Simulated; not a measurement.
**Si (P6/mmm): cell relaxations under several functionals**

The task is cell relaxations under several functionals, for Si (P6/mmm).

Computed with the Python package of the program. The levels of theory stand in the script.

## Step 1: The system

The structure is hexagonal, space group P6/mmm (No. 191). Conventional cell: a = 2.527 Å, b = 2.527 Å, c = 2.373 Å, α = 90.00°, β = 90.00°, γ = 120.00°. Si (site symmetry 6/mmm) has 8 Si at 2.37 to 2.53 Å in its first shell of neighbours.

Input file POSCAR:

```text
Si
1.0
   2.52700000    0.00000000    0.00000000
  -1.26350000    2.18844620    0.00000000
   0.00000000    0.00000000    2.37300000
Si
1
Direct
   0.00000000    0.00000000    0.00000000
```

## Step 2: Script

Input file lattice.py:

```python
"""Relaxed cell of Si under several functionals."""

import logging
import sys

import dft as az
from ase.io import read
import numpy as np

logging.basicConfig(stream=sys.stdout, format="%(levelname)s:%(name)s:%(message)s")
log = logging.getLogger("dft_job")
log.setLevel(logging.INFO)

def edges_and_angles(cell):
    cell = np.asarray(cell)
    a, b, c = np.linalg.norm(cell, axis=1)
    cosines = cell[1] @ cell[2] / (b * c), cell[0] @ cell[2] / (a * c), cell[0] @ cell[1] / (a * b)
    return (a, b, c, *np.degrees(np.arccos(cosines)))

atoms = read("POSCAR", format="vasp")
system = az.Crystal.from_ase(atoms)

base = (
    system.calculation()
    .occupations("Fermi-Dirac", width=150 * az.meV)
    .scf(tolerance=1e-09)
    .kpoints(16, 16, 15)
    .relax(cell=True, force_tolerance=0.03)
)

levels = [("r2scan", "none"), ("pbesol", "none"), ("r2scan", "rvv10"), ("r2scan", "d4")]
log.info("level            a       b       c    alpha   beta  gamma  V/atom  steps")
for name, dispersion in levels:
    seen = []
    run = base.functional(name, dispersion=dispersion).session().plan()
    out = run.execute(on_event=lambda e: seen.append(e) if e["event"] == "relax_step" else None)
    cell = out.lattice.cell_ang
    label = name if dispersion == "none" else f"{name}+{dispersion}"
    print("{:13s} {:7.4f} {:7.4f} {:7.4f} {:6.2f} {:6.2f} {:6.2f}".format(label, *edges_and_angles(cell)), f"{abs(np.linalg.det(cell)) / len(out.lattice.sites):7.3f} {len(seen):5d}")
```

## Step 3: What the engine is handed

The engine receives this input (first run):

```yaml
crystal:
  lattice:
    - [2.527, 0.0, 0.0]
    - [-1.2635, 2.1884462, 0.0]
    - [0.0, 0.0, 2.373]
  atoms:
    - { symbol: Si, position: [0.0, 0.0, 0.0] }
kpoints:
  mp_grid:
    grid: [16, 16, 15]
hamiltonian:
  xc: r2scan
  dispersion: none
scf:
  convergence:
    dr2_threshold: 1.0e-09
  occupations:
    method: fermi_dirac
    width: 0.15
relax:
  f_tol: 0.03
  cell: {}
```

## Step 4: The run

Run with:

```sh
$ python lattice.py
```

Log:

```text
INFO:dft_job:level            a       b       c    alpha   beta  gamma  V/atom  steps
DeckWarning: basis.ecutwfc = 500 eV, auto-derived from the records' recommended cutoffs: set by Si (their level for a meta-GGA)
DeckWarning: relax.cell: scf.convergence.dr2_threshold = 1e-9 eV is looser than the 1e-10 eV advised for a relaxation that steers and ends on the stress (1e-10 eV for each atom of the cell: 1). What an SCF threshold leaves in a stress goes as its square root, and in the free energy as the threshold itself, and one [...]
r2scan         2.6406  2.6406  2.4723  90.00  90.00 120.00  14.929     7
DeckWarning: basis.ecutwfc = 420 eV, auto-derived from the records' recommended cutoffs: set by Si (normal level)
pbesol         2.6299  2.6299  2.4638  90.00  90.00 120.00  14.757     7
r2scan+rvv10   2.6368  2.6368  2.4694  90.00  90.00 120.00  14.869     7
r2scan+d4      2.6281  2.6281  2.4632  90.00  90.00 120.00  14.734     5
```

(Warnings from the package without file and line, shortened.)

Run time: 70 s. Hardware: 1 thread of Arm Neoverse V1, shared host; peak memory 0.47 GiB.

## Step 5: Run by run

From the records of these 4 runs:

```
run  functional  dispersion  energy (eV/atom)  final volume (Å³/atom)  SCF cycles in all  CPU time (s)
  1      r2scan        none         -638.6405                   14.93                 32            19
  2      pbesol        none         -621.3087                   14.76                 29           9.5
  3      r2scan       rvv10         -638.2092                   14.87                 32            25
  4      r2scan          d4         -638.7961                   14.73                 27            15
```

Energies are free energies F = E - TS of the smeared occupations. Totals under unlike functionals or potentials can't be compared directly.

## Step 6: Path of the relaxation of run 1

Relaxation path:

```csv
step,E - E(step 1) (eV/cell),largest force component (eV/Å),pressure (GPa),volume (Å³)
1,0.0000,0.0000,19.43,13.12
2,-0.0850,0.0000,5.96,14.24
3,-0.0968,0.0000,1.04,14.79
4,-0.0973,0.0000,0.00,14.93
5,-0.0973,0.0000,0.00,14.93
6,-0.0973,0.0000,0.00,14.93
7,-0.0973,0.0000,0.00,14.93
```

Step 1 is the start. Steps 5, 7 each repeat the geometry before them on a plane-wave basis chosen anew, so the energy can jump there without any move.

|  | before | after | change |
| --- | --- | --- | --- |
| a (Å) | 2.527 | 2.641 | +4.5 % |
| b (Å) | 2.527 | 2.641 | +4.5 % |
| c (Å) | 2.373 | 2.472 | +4.2 % |
| volume (Å³/atom) | 13.12 | 14.93 | +13.8 % |
| shortest distance (Å) | 2.373 | 2.472 | +4.2 % |
| space group (0.01 Å) | P6/mmm | P6/mmm | same |

The run keeps the 24 symmetry operations of the start, so it could not have lowered the symmetry.

## Step 7: Path of the relaxation of run 4

Relaxation path:

```csv
step,E - E(step 1) (eV/cell),largest force component (eV/Å),pressure (GPa),volume (Å³)
1,0.0000,0.0000,17.59,13.12
2,-0.0698,0.0000,5.41,14.13
3,-0.0793,0.0000,0.86,14.63
4,-0.0796,0.0000,0.00,14.73
5,-0.0796,0.0000,0.00,14.73
```

Step 1 is the start. Step 5 repeats the geometry before it on a plane-wave basis chosen anew for that cell, so its energy need not be comparable with the rows above.

|  | before | after | change |
| --- | --- | --- | --- |
| a (Å) | 2.527 | 2.628 | +4.0 % |
| b (Å) | 2.527 | 2.628 | +4.0 % |
| c (Å) | 2.373 | 2.463 | +3.8 % |
| volume (Å³/atom) | 13.12 | 14.73 | +12.3 % |
| shortest distance (Å) | 2.373 | 2.463 | +3.8 % |
| space group (0.01 Å) | P6/mmm | P6/mmm | same |

Forces and stress were held to the start's 24 operations: a distortion of lower symmetry was not tested.

## Step 8: Results

| quantity | value |
| --- | --- |
| runs compared | 4 |
| relaxed volume | 14.73 (r2scan d4) to 14.93 Å³/atom (r2scan) |

In words: From smallest to largest: r2SCAN+D4 (14.73 Å³ an atom, +12.3 % against the start), PBEsol (14.76 Å³ an atom, +12.5 % against the start), r2SCAN+RVV10 (14.87 Å³ an atom, +13.3 % against the start) and r2SCAN (14.93 Å³ an atom, +13.8 % against the start). The spread is 1.3 % in volume. In run 1, the volume grew by 13.8 % over 4 moves, and the space group stayed P6/mmm. In run 4, the volume grew by 12.3 % over 3 moves, and the space group stayed P6/mmm. This isn't the structure that Si takes at ambient conditions.
